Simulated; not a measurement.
**Re3Pt: single points about a listed cell**

Aim: see how energy, forces, stress and gap of Re3Pt answer to swapped elements, distortions that keep the symmetry. Nothing is relaxed unless a step says so.

Program: an electronic-structure code. Level of theory: DFT PBE, scalar-relativistic, plane waves, PAW. These are calculated values, not measurements.

### 1 The structure to begin with

Symmetry: P-6m2, No. 187, hexagonal system. Conventional cell: a = 2.788 Å, b = 2.788 Å, c = 9.004 Å, α = 90.00°, β = 90.00°, γ = 120.00°. Around Re (site symmetry -6m2) lie 12 Re at 2.74 to 2.79 Å. Re (site symmetry 3m) has 9 Re at 2.74 to 2.79 Å and 3 Pt at 2.80 Å as nearest neighbours. Around Pt (site symmetry -6m2) lie 6 Pt at 2.79 Å and 6 Re at 2.80 Å.

Structure file:

```cif
data_structure
_symmetry_space_group_name_H-M 'P 1'
_symmetry_Int_Tables_number 1
_cell_length_a 2.7881
_cell_length_b 2.7881
_cell_length_c 9.0039
_cell_angle_alpha 90.000
_cell_angle_beta 90.000
_cell_angle_gamma 120.000
_cell_volume 60.62
loop_
_atom_site_label
_atom_site_type_symbol
_atom_site_fract_x
_atom_site_fract_y
_atom_site_fract_z
_atom_site_occupancy
Re1 Re 0.00000 0.00000 0.50000 1
Re2 Re 0.66667 0.33333 0.25410 1
Re3 Re 0.66667 0.33333 0.74590 1
Pt1 Pt 0.00000 0.00000 0.00000 1
```

The structure comes from the Materials Project (structure only).

### 2 A distortion that keeps the symmetry

What differs from the listed cell: strain xx, yy, zz, yz, xz, xy = +6.3, +6.3, -2.7, +0.0, +0.0, +0.0 %; atoms moved by 0.25 Å root mean square, at most 0.35 Å.

File input.yaml:

```yaml
crystal:
  lattice:
    - [2.9635573111, 0.0, 0.0]
    - [-1.4817786556, 2.566515917, 0.0]
    - [0.0, 0.0, 8.7600666046]
  atoms:
    - { symbol: Re, position: [0.0, 0.0, 0.5] }
    - { symbol: Re, position: [0.66666667, 0.33333333, 0.2148312706] }
    - { symbol: Re, position: [0.66666667, 0.33333333, 0.7851687294] }
    - { symbol: Pt, position: [0.0, 0.0, 0.0] }
basis:
  ecutwfc: 420
kpoints:
  mp_grid: { grid: [18, 18, 6] }
hamiltonian:
  xc: pbe
scf:
  occupations: { method: gaussian, width: 0.1 }
output:
  forces: true
  stress: true
  eigenvalues: true
```

Command:

```
dft run input.yaml --threads 1 --pin off --max-ram 1331MiB --backend cpu --events-out ev --progress --plain --runs-dir out
```

The program printed, shortened:

```text
Warning: RAYON_NUM_THREADS=1 ignored (pool sized by the plan → 1); use --threads N
[...]
Pseudopotentials: kind: paw
Pseudopotential: Re, paw, valence charge 15, recommended cutoff 420 eV (normal), Re.paw
Pseudopotential: Pt, paw, valence charge 18, recommended cutoff 420 eV (normal), Pt.paw
Functional definition: PBE
[...]
Crystal: 4 atoms, lattice volume = 66.629 Å³
Basis set: ecut = 420 eV, 1265 PW (Γ), exchange–correlation on 40×40×120 points (8 copies of the dense FFT grid, shifted against one another)
Bands: 38, of which v1, the nominal top of the filled ones, is band 32 counted from 1 (31 counted from 0)
Symmetry: 12 space group operations
Space group: P-6m2 (ITA 187), of the structure as read, at distance tolerance 4.1e-5 Å
k-points: 148 of 1944 (time reversal used)
[...]
SCF iter   1: F=—  HF=-45124.589611 eV  |F-HF|=—  |Δ(HF+E_count)|=         —  Δρ=1.77e-2  dr2=1.04e0  ethr=1.77e-3  ⟨swp⟩=5.0  Hψ=18967  notcnv=0
[...]
SCF iter   7: F=-45124.557400 eV  HF=-45124.557400 eV  |F-HF|=2.96e-9  |Δ(HF+E_count)|=   2.90e-8  Δρ=4.14e-6  dr2=1.06e-8  ethr=1.59e-10  ⟨swp⟩=7.2  Hψ=19983  notcnv=0
[...]
SCF converged after 7 iterations
Free energy (F): -45124.557400 eV
[...]
E sigma→0 (E₀):  -45124.548165 eV
Entropy (-TS):   -0.018469 eV (-4.617 meV/atom)
Fermi energy:    21.016923 eV
[...]
--- Forces (eV/Å), atoms counted from 1 ---
  atom   1  Re     0.00000000     0.00000000     0.00000000
  atom   2  Re    -0.00000000    -0.00000000     6.04059048
  atom   3  Re     0.00000000    -0.00000000    -6.04059048
  atom   4  Pt    -0.00000000    -0.00000000     0.00000000
[...]
--- Stress (GPa, compression-positive) ---
      -19.362679       0.000000      -0.000000
        0.000000     -19.362679       0.000000
       -0.000000       0.000000       3.234001
  P = ⅓ Tr σ = -11.8305 GPa (-118.305 kbar)
--- Band table (eV; the first three rows and the last of 148) ---
[...]
```

It took 40 s on 1 thread of an x86-64 CPU, shared host; peak memory 0.54 GiB.

### 3 One element swapped, cell strained: Pt → Pd, first probe

What differs from the listed cell: Pd takes all sites of Pt, and lengths are scaled by 1.003 as a first guess of the size; strain xx, yy, zz, yz, xz, xy = -4.7, -4.7, +1.3, +0.0, +0.0, +0.0 %; atoms moved by 0.25 Å root mean square, at most 0.35 Å.

File input.yaml:

```yaml
crystal:
  lattice:
    - [2.6663809708, 0.0, 0.0]
    - [-1.3331904855, 2.309153657, 0.0]
    - [0.0, 0.0, 9.1526096358]
  atoms:
    - { symbol: Re, position: [0.0, 0.0, 0.5] }
    - { symbol: Re, position: [0.66666667, 0.33333333, 0.2933647294] }
    - { symbol: Re, position: [0.66666667, 0.33333333, 0.7066352706] }
    - { symbol: Pd, position: [0.0, 0.0, 0.0] }
basis:
  ecutwfc: 420
kpoints:
  mp_grid: { grid: [9, 9, 2] }
hamiltonian:
  xc: pbe
scf:
  occupations: { method: gaussian, width: 0.1 }
output:
  forces: true
  stress: true
  eigenvalues: true
```

Command:

```
dft run input.yaml --threads 1 --pin off --max-ram 1331MiB --backend cpu --events-out ev --progress --plain --runs-dir out
```

The program printed, shortened:

```text
[...]
SCF converged after 8 iterations
Free energy (F): -39573.676788 eV
[...]
E sigma→0 (E₀):  -39573.669087 eV
Entropy (-TS):   -0.015403 eV (-3.851 meV/atom)
Fermi energy:    24.178390 eV
[...]
--- Forces (eV/Å), atoms counted from 1 ---
  atom   1  Re     0.00000000    -0.00000000     0.00000000
  atom   2  Re     0.00000000    -0.00000000    -8.87089642
  atom   3  Re     0.00000000    -0.00000000     8.87089642
  atom   4  Pd     0.00000000    -0.00000000     0.00000000
[...]
--- Stress (GPa, compression-positive) ---
       54.616937       0.000000       0.000000
        0.000000      54.616937       0.000000
        0.000000       0.000000      74.378547
  P = ⅓ Tr σ = 61.2041 GPa (612.041 kbar)
--- Band table (eV; the first three rows and the last of 24) ---
[...]
```

Wall time 6.9 s (1 thread of an x86-64 CPU, shared host); peak memory 0.34 GiB.

### 4 Substitution of an element, cell strained: Pt → Pd

Changes to input.yaml since step 3:

```diff
@@ -13,3 +13,3 @@
 kpoints:
-  mp_grid: { grid: [9, 9, 2] }
+  mp_grid: { grid: [18, 18, 6] }
 hamiltonian:
```

Command:

```
dft run input.yaml --threads 1 --pin off --max-ram 1331MiB --backend cpu --events-out ev --progress --plain --runs-dir out
```

The program printed, shortened:

```text
Warning: RAYON_NUM_THREADS=1 ignored (pool sized by the plan → 1); use --threads N
[...]
[... 2 set-up lines as earlier in the session ...]
Pseudopotential: Pd, paw, valence charge 18, recommended cutoff 420 eV (normal), Pd.paw
[... 1 set-up line as earlier in the session ...]
[...]
Crystal: 4 atoms, lattice volume = 56.353 Å³
Basis set: ecut = 420 eV, 1129 PW (Γ), exchange–correlation on 36×36×128 points (8 copies of the dense FFT grid, shifted against one another)
Bands: 38, of which v1, the nominal top of the filled ones, is band 32 counted from 1 (31 counted from 0)
[... 1 set-up line as earlier in the session ...]
Space group: P-6m2 (ITA 187), of the structure as read, at distance tolerance 3.8e-5 Å
k-points: 148 of 1944 (time reversal used)
[...]
SCF iter   1: F=—  HF=-39573.834417 eV  |F-HF|=—  |Δ(HF+E_count)|=         —  Δρ=3.21e-2  dr2=3.34e0  ethr=1.77e-3  ⟨swp⟩=5.9  Hψ=21122  notcnv=0
[...]
SCF iter   8: F=-39573.683850 eV  HF=-39573.683850 eV  |F-HF|=2.74e-9  |Δ(HF+E_count)|=   5.97e-9  Δρ=2.95e-6  dr2=4.88e-9  ethr=1.59e-10  ⟨swp⟩=8.4  Hψ=20910  notcnv=0
[...]
SCF converged after 8 iterations
Free energy (F): -39573.683850 eV
[...]
E sigma→0 (E₀):  -39573.675693 eV
Entropy (-TS):   -0.016313 eV (-4.078 meV/atom)
Fermi energy:    24.188042 eV
[...]
--- Forces (eV/Å), atoms counted from 1 ---
  atom   1  Re     0.00000000    -0.00000000     0.00000000
  atom   2  Re     0.00000000    -0.00000000    -8.77938689
  atom   3  Re     0.00000000    -0.00000000     8.77938689
  atom   4  Pd     0.00000000    -0.00000000     0.00000000
[...]
--- Stress (GPa, compression-positive) ---
       55.029434       0.000000       0.000000
        0.000000      55.029434       0.000000
        0.000000       0.000000      73.047635
  P = ⅓ Tr σ = 61.0355 GPa (610.355 kbar)
--- Band table (eV; the first three rows and the last of 148) ---
[...]
```

Run time: 34 s. Hardware: 1 thread of an x86-64 CPU, shared host; peak memory 0.5 GiB.

### 5 A distortion that keeps the symmetry

The change: strain xx, yy, zz, yz, xz, xy = -0.9, -0.9, +8.1, +0.0, +0.0, +0.0 %; atoms moved by 0.25 Å root mean square, at most 0.35 Å.

Changes to input.yaml since step 4:

```diff
@@ -2,5 +2,5 @@
   lattice:
-    - [2.6663809708, 0.0, 0.0]
-    - [-1.3331904855, 2.309153657, 0.0]
-    - [0.0, 0.0, 9.1526096358]
+    - [2.7640109701, 0.0, 0.0]
+    - [-1.3820054851, 2.3937037165, 0.0]
+    - [0.0, 0.0, 9.7363586142]
   atoms:
@@ -9,3 +9,3 @@
     - { symbol: Re, position: [0.66666667, 0.33333333, 0.7066352706] }
-    - { symbol: Pd, position: [0.0, 0.0, 0.0] }
+    - { symbol: Pt, position: [0.0, 0.0, 0.0] }
 basis:
```

Command:

```
dft run input.yaml --threads 1 --pin off --max-ram 1331MiB --backend cpu --events-out ev --progress --plain --runs-dir out
```

The program printed, shortened:

```text
Warning: RAYON_NUM_THREADS=1 ignored (pool sized by the plan → 1); use --threads N
[...]
[... 4 set-up lines as earlier in the session ...]
[...]
Crystal: 4 atoms, lattice volume = 64.418 Å³
Basis set: ecut = 420 eV, 1275 PW (Γ), exchange–correlation on 40×40×144 points (8 copies of the dense FFT grid, shifted against one another)
Bands: 38, of which v1, the nominal top of the filled ones, is band 32 counted from 1 (31 counted from 0)
[... 1 set-up line as earlier in the session ...]
Space group: P-6m2 (ITA 187), of the structure as read, at distance tolerance 4.0e-5 Å
k-points: 148 of 1944 (time reversal used)
[...]
SCF iter   1: F=—  HF=-45125.751453 eV  |F-HF|=—  |Δ(HF+E_count)|=         —  Δρ=1.66e-2  dr2=1.01e0  ethr=1.77e-3  ⟨swp⟩=5.6  Hψ=20008  notcnv=0
[...]
SCF iter   8: F=-45125.691308 eV  HF=-45125.691308 eV  |F-HF|=2.18e-8  |Δ(HF+E_count)|=   1.60e-8  Δρ=3.13e-6  dr2=2.34e-8  ethr=1.59e-10  ⟨swp⟩=7.9  Hψ=19911  notcnv=0
[...]
SCF converged after 8 iterations
Free energy (F): -45125.691308 eV
[...]
E sigma→0 (E₀):  -45125.682721 eV
Entropy (-TS):   -0.017173 eV (-4.293 meV/atom)
Fermi energy:    21.478842 eV
[...]
--- Forces (eV/Å), atoms counted from 1 ---
  atom   1  Re    -0.00000000    -0.00000000     0.00000000
  atom   2  Re    -0.00000000     0.00000000    -4.31762407
  atom   3  Re     0.00000000    -0.00000000     4.31762407
  atom   4  Pt    -0.00000000     0.00000000     0.00000000
[...]
--- Stress (GPa, compression-positive) ---
        2.855929       0.000000       0.000000
        0.000000       2.855929       0.000000
        0.000000       0.000000      13.170761
  P = ⅓ Tr σ = 6.2942 GPa (62.942 kbar)
--- Band table (eV; the first three rows and the last of 148) ---
[...]
```

Run time: 40 s. Hardware: 1 thread of an x86-64 CPU, shared host; peak memory 0.53 GiB.

### 6 Substitution of an element, cell strained: Pt → W, first probe

Against the listed cell: W takes all sites of Pt, and lengths are scaled by 1.026 as a first guess of the size; strain xx, yy, zz, yz, xz, xy = +0.9, +0.9, +9.9, +0.0, +0.0, +0.0 %; atoms moved by 0.15 Å root mean square, at most 0.21 Å.

File input.yaml:

```yaml
crystal:
  lattice:
    - [2.8866150343, 0.0, 0.0]
    - [-1.4433075172, 2.4998819507, 0.0]
    - [0.0, 0.0, 10.1537548331]
  atoms:
    - { symbol: Re, position: [0.0, 0.0, 0.5] }
    - { symbol: Re, position: [0.66666667, 0.33333333, 0.2305379624] }
    - { symbol: Re, position: [0.66666667, 0.33333333, 0.7694620376] }
    - { symbol: W, position: [0.0, 0.0, 0.0] }
basis:
  ecutwfc: 420
kpoints:
  mp_grid: { grid: [9, 9, 2] }
hamiltonian:
  xc: pbe
scf:
  occupations: { method: gaussian, width: 0.1 }
output:
  forces: true
  stress: true
  eigenvalues: true
```

Command:

```
dft run input.yaml --threads 1 --pin off --max-ram 1331MiB --backend cpu --events-out ev --progress --plain --runs-dir out
```

The program printed, shortened:

```text
Warning: RAYON_NUM_THREADS=1 ignored (pool sized by the plan → 1); use --threads N
[...]
[... 2 set-up lines as earlier in the session ...]
Pseudopotential: W, paw, valence charge 14, recommended cutoff 420 eV (normal), W.paw
[... 1 set-up line as earlier in the session ...]
[...]
Crystal: 4 atoms, lattice volume = 73.271 Å³
Basis set: ecut = 420 eV, 1425 PW (Γ), exchange–correlation on 40×40×144 points (8 copies of the dense FFT grid, shifted against one another)
Bands: 36, of which v1, the nominal top of the filled ones, is band 30 counted from 1 (29 counted from 0)
[... 1 set-up line as earlier in the session ...]
Space group: P-6m2 (ITA 187), of the structure as read, at distance tolerance 4.2e-5 Å
k-points: 24 of 162 (time reversal used)
[...]
SCF iter   1: F=—  HF=-42986.151866 eV  |F-HF|=—  |Δ(HF+E_count)|=         —  Δρ=9.31e-3  dr2=1.51e-1  ethr=1.77e-3  ⟨swp⟩=4.6  Hψ=2829  notcnv=0
[...]
SCF iter   6: F=-42986.143676 eV  HF=-42986.143676 eV  |F-HF|=2.26e-8  |Δ(HF+E_count)|=   4.70e-8  Δρ=6.08e-6  dr2=4.02e-8  ethr=1.69e-10  ⟨swp⟩=6.9  Hψ=3206  notcnv=0
[...]
SCF converged after 6 iterations
Free energy (F): -42986.143676 eV
[...]
E sigma→0 (E₀):  -42986.126474 eV
Entropy (-TS):   -0.034404 eV (-8.601 meV/atom)
Fermi energy:    18.576977 eV
[...]
--- Forces (eV/Å), atoms counted from 1 ---
  atom   1  Re    -0.00000000     0.00000000     0.00000000
  atom   2  Re     0.00000000    -0.00000000     1.14042094
  atom   3  Re     0.00000000    -0.00000000    -1.14042094
  atom   4  W      0.00000000     0.00000000     0.00000000
[...]
--- Stress (GPa, compression-positive) ---
      -33.202055      -0.000000       0.000000
       -0.000000     -33.202055       0.000000
        0.000000       0.000000     -40.218621
  P = ⅓ Tr σ = -35.5409 GPa (-355.409 kbar)
--- Band table (eV; the first three rows and the last of 24) ---
[...]
```

It took 7.3 s on 1 thread of an x86-64 CPU, shared host; peak memory 0.36 GiB.

### 7 One element swapped, cell strained: Pt → W

Changes to input.yaml since step 6:

```diff
@@ -13,3 +13,3 @@
 kpoints:
-  mp_grid: { grid: [9, 9, 2] }
+  mp_grid: { grid: [18, 18, 4] }
 hamiltonian:
```

Command:

```
dft run input.yaml --threads 1 --pin off --max-ram 1331MiB --backend cpu --events-out ev --progress --plain --runs-dir out
```

The program printed, shortened:

```text
Warning: RAYON_NUM_THREADS=1 ignored (pool sized by the plan → 1); use --threads N
[...]
[... 4 set-up lines as earlier in the session ...]
[...]
Crystal: 4 atoms, lattice volume = 73.271 Å³
Basis set: ecut = 420 eV, 1425 PW (Γ), exchange–correlation on 40×40×144 points (8 copies of the dense FFT grid, shifted against one another)
Bands: 36, of which v1, the nominal top of the filled ones, is band 30 counted from 1 (29 counted from 0)
[... 2 set-up lines as earlier in the session ...]
k-points: 111 of 1296 (time reversal used)
[...]
SCF iter   1: F=—  HF=-42986.150841 eV  |F-HF|=—  |Δ(HF+E_count)|=         —  Δρ=8.74e-3  dr2=1.43e-1  ethr=1.77e-3  ⟨swp⟩=4.6  Hψ=13072  notcnv=0
[...]
SCF iter   6: F=-42986.143863 eV  HF=-42986.143863 eV  |F-HF|=1.84e-8  |Δ(HF+E_count)|=   4.66e-8  Δρ=4.90e-6  dr2=3.01e-8  ethr=1.69e-10  ⟨swp⟩=7.3  Hψ=14758  notcnv=0
[...]
SCF converged after 6 iterations
Free energy (F): -42986.143863 eV
[...]
E sigma→0 (E₀):  -42986.130520 eV
Entropy (-TS):   -0.026686 eV (-6.672 meV/atom)
Fermi energy:    18.595371 eV
[...]
--- Forces (eV/Å), atoms counted from 1 ---
  atom   1  Re     0.00000000     0.00000000     0.00000000
  atom   2  Re     0.00000000    -0.00000000     1.14857390
  atom   3  Re     0.00000000    -0.00000000    -1.14857390
  atom   4  W     -0.00000000     0.00000000     0.00000000
[...]
--- Stress (GPa, compression-positive) ---
      -33.895003      -0.000000       0.000000
       -0.000000     -33.895003       0.000000
        0.000000       0.000000     -38.978463
  P = ⅓ Tr σ = -35.5895 GPa (-355.895 kbar)
--- Band table (eV; the first three rows and the last of 111) ---
[...]
```

Wall time 26 s (1 thread of an x86-64 CPU, shared host); peak memory 0.49 GiB.

### 8 A change within the space group

Against the listed cell: strain xx, yy, zz, yz, xz, xy = +7.7, +7.7, -1.3, +0.0, +0.0, +0.0 %; atoms moved by 0.03 Å root mean square, at most 0.04 Å.

File input.yaml:

```yaml
crystal:
  lattice:
    - [3.0022286503, 0.0, 0.0]
    - [-1.5011143252, 2.6000062792, 0.0]
    - [0.0, 0.0, 8.8849505867]
  atoms:
    - { symbol: Re, position: [0.0, 0.0, 0.5] }
    - { symbol: Re, position: [0.66666667, 0.33333333, 0.2493859925] }
    - { symbol: Re, position: [0.66666667, 0.33333333, 0.7506140075] }
    - { symbol: Pt, position: [0.0, 0.0, 0.0] }
basis:
  ecutwfc: 420
kpoints:
  mp_grid: { grid: [18, 18, 6] }
hamiltonian:
  xc: pbe
scf:
  occupations: { method: gaussian, width: 0.1 }
output:
  forces: true
  stress: true
  eigenvalues: true
```

Command:

```
dft run input.yaml --threads 1 --pin off --max-ram 1331MiB --backend cpu --events-out ev --progress --plain --runs-dir out
```

The program printed, shortened:

```text
Warning: RAYON_NUM_THREADS=1 ignored (pool sized by the plan → 1); use --threads N
[...]
[... 4 set-up lines as earlier in the session ...]
[...]
Crystal: 4 atoms, lattice volume = 69.354 Å³
Basis set: ecut = 420 eV, 1301 PW (Γ), exchange–correlation on 48×48×120 points (8 copies of the dense FFT grid, shifted against one another)
Bands: 38, of which v1, the nominal top of the filled ones, is band 32 counted from 1 (31 counted from 0)
[... 2 set-up lines as earlier in the session ...]
k-points: 148 of 1944 (time reversal used)
[...]
SCF iter   1: F=—  HF=-45126.172229 eV  |F-HF|=—  |Δ(HF+E_count)|=         —  Δρ=2.87e-2  dr2=3.18e0  ethr=1.77e-3  ⟨swp⟩=4.8  Hψ=18135  notcnv=0
[...]
SCF iter   8: F=-45126.040235 eV  HF=-45126.040235 eV  |F-HF|=2.79e-8  |Δ(HF+E_count)|=   1.83e-8  Δρ=3.89e-6  dr2=3.14e-8  ethr=1.59e-10  ⟨swp⟩=7.4  Hψ=19763  notcnv=0
[...]
SCF converged after 8 iterations
Free energy (F): -45126.040235 eV
[...]
E sigma→0 (E₀):  -45126.028105 eV
Entropy (-TS):   -0.024260 eV (-6.065 meV/atom)
Fermi energy:    19.889637 eV
[...]
--- Forces (eV/Å), atoms counted from 1 ---
  atom   1  Re     0.00000000    -0.00000000     0.00000000
  atom   2  Re     0.00000000     0.00000000     0.75608184
  atom   3  Re     0.00000000     0.00000000    -0.75608184
  atom   4  Pt    -0.00000000    -0.00000000     0.00000000
[...]
--- Stress (GPa, compression-positive) ---
      -38.117243       0.000000       0.000000
        0.000000     -38.117243       0.000000
        0.000000       0.000000     -23.362750
  P = ⅓ Tr σ = -33.1991 GPa (-331.991 kbar)
--- Band table (eV; the first three rows and the last of 148) ---
[...]
```

Run time: 43 s. Hardware: 1 thread of an x86-64 CPU, shared host; peak memory 0.55 GiB.

### 9 Summary of results

```
step                                                case  energy (meV/atom)  pressure (GPa)  largest force (eV/Å)  gap on the mesh (eV)
   2                a distortion that keeps the symmetry               +0.0           -11.8                  6.04                  0.00
   4  substitution of an element, cell strained: Pt → Pd                n/a            61.0                  8.78                  0.00
   5                a distortion that keeps the symmetry             -283.6             6.3                  4.32                  0.00
   7          one element swapped, cell strained: Pt → W                n/a           -35.6                  1.15                  0.00
   8                     a change within the space group             -370.0           -33.2                  0.76                  0.00
```

Energies are counted from step 2, with the smearing taken to zero. Other atoms or functionals have another zero of energy (n/a). A gap of 0.00 means none on the mesh at this level.

What this shows: Among the distorted cells of the listed formula and level the largest force, 6.04 eV/Å, comes in step 2, shared by 2 atoms. The distorted cells of the listed formula and level show no gap on the mesh. Spin-orbit coupling is left out for Pt, Re, W.
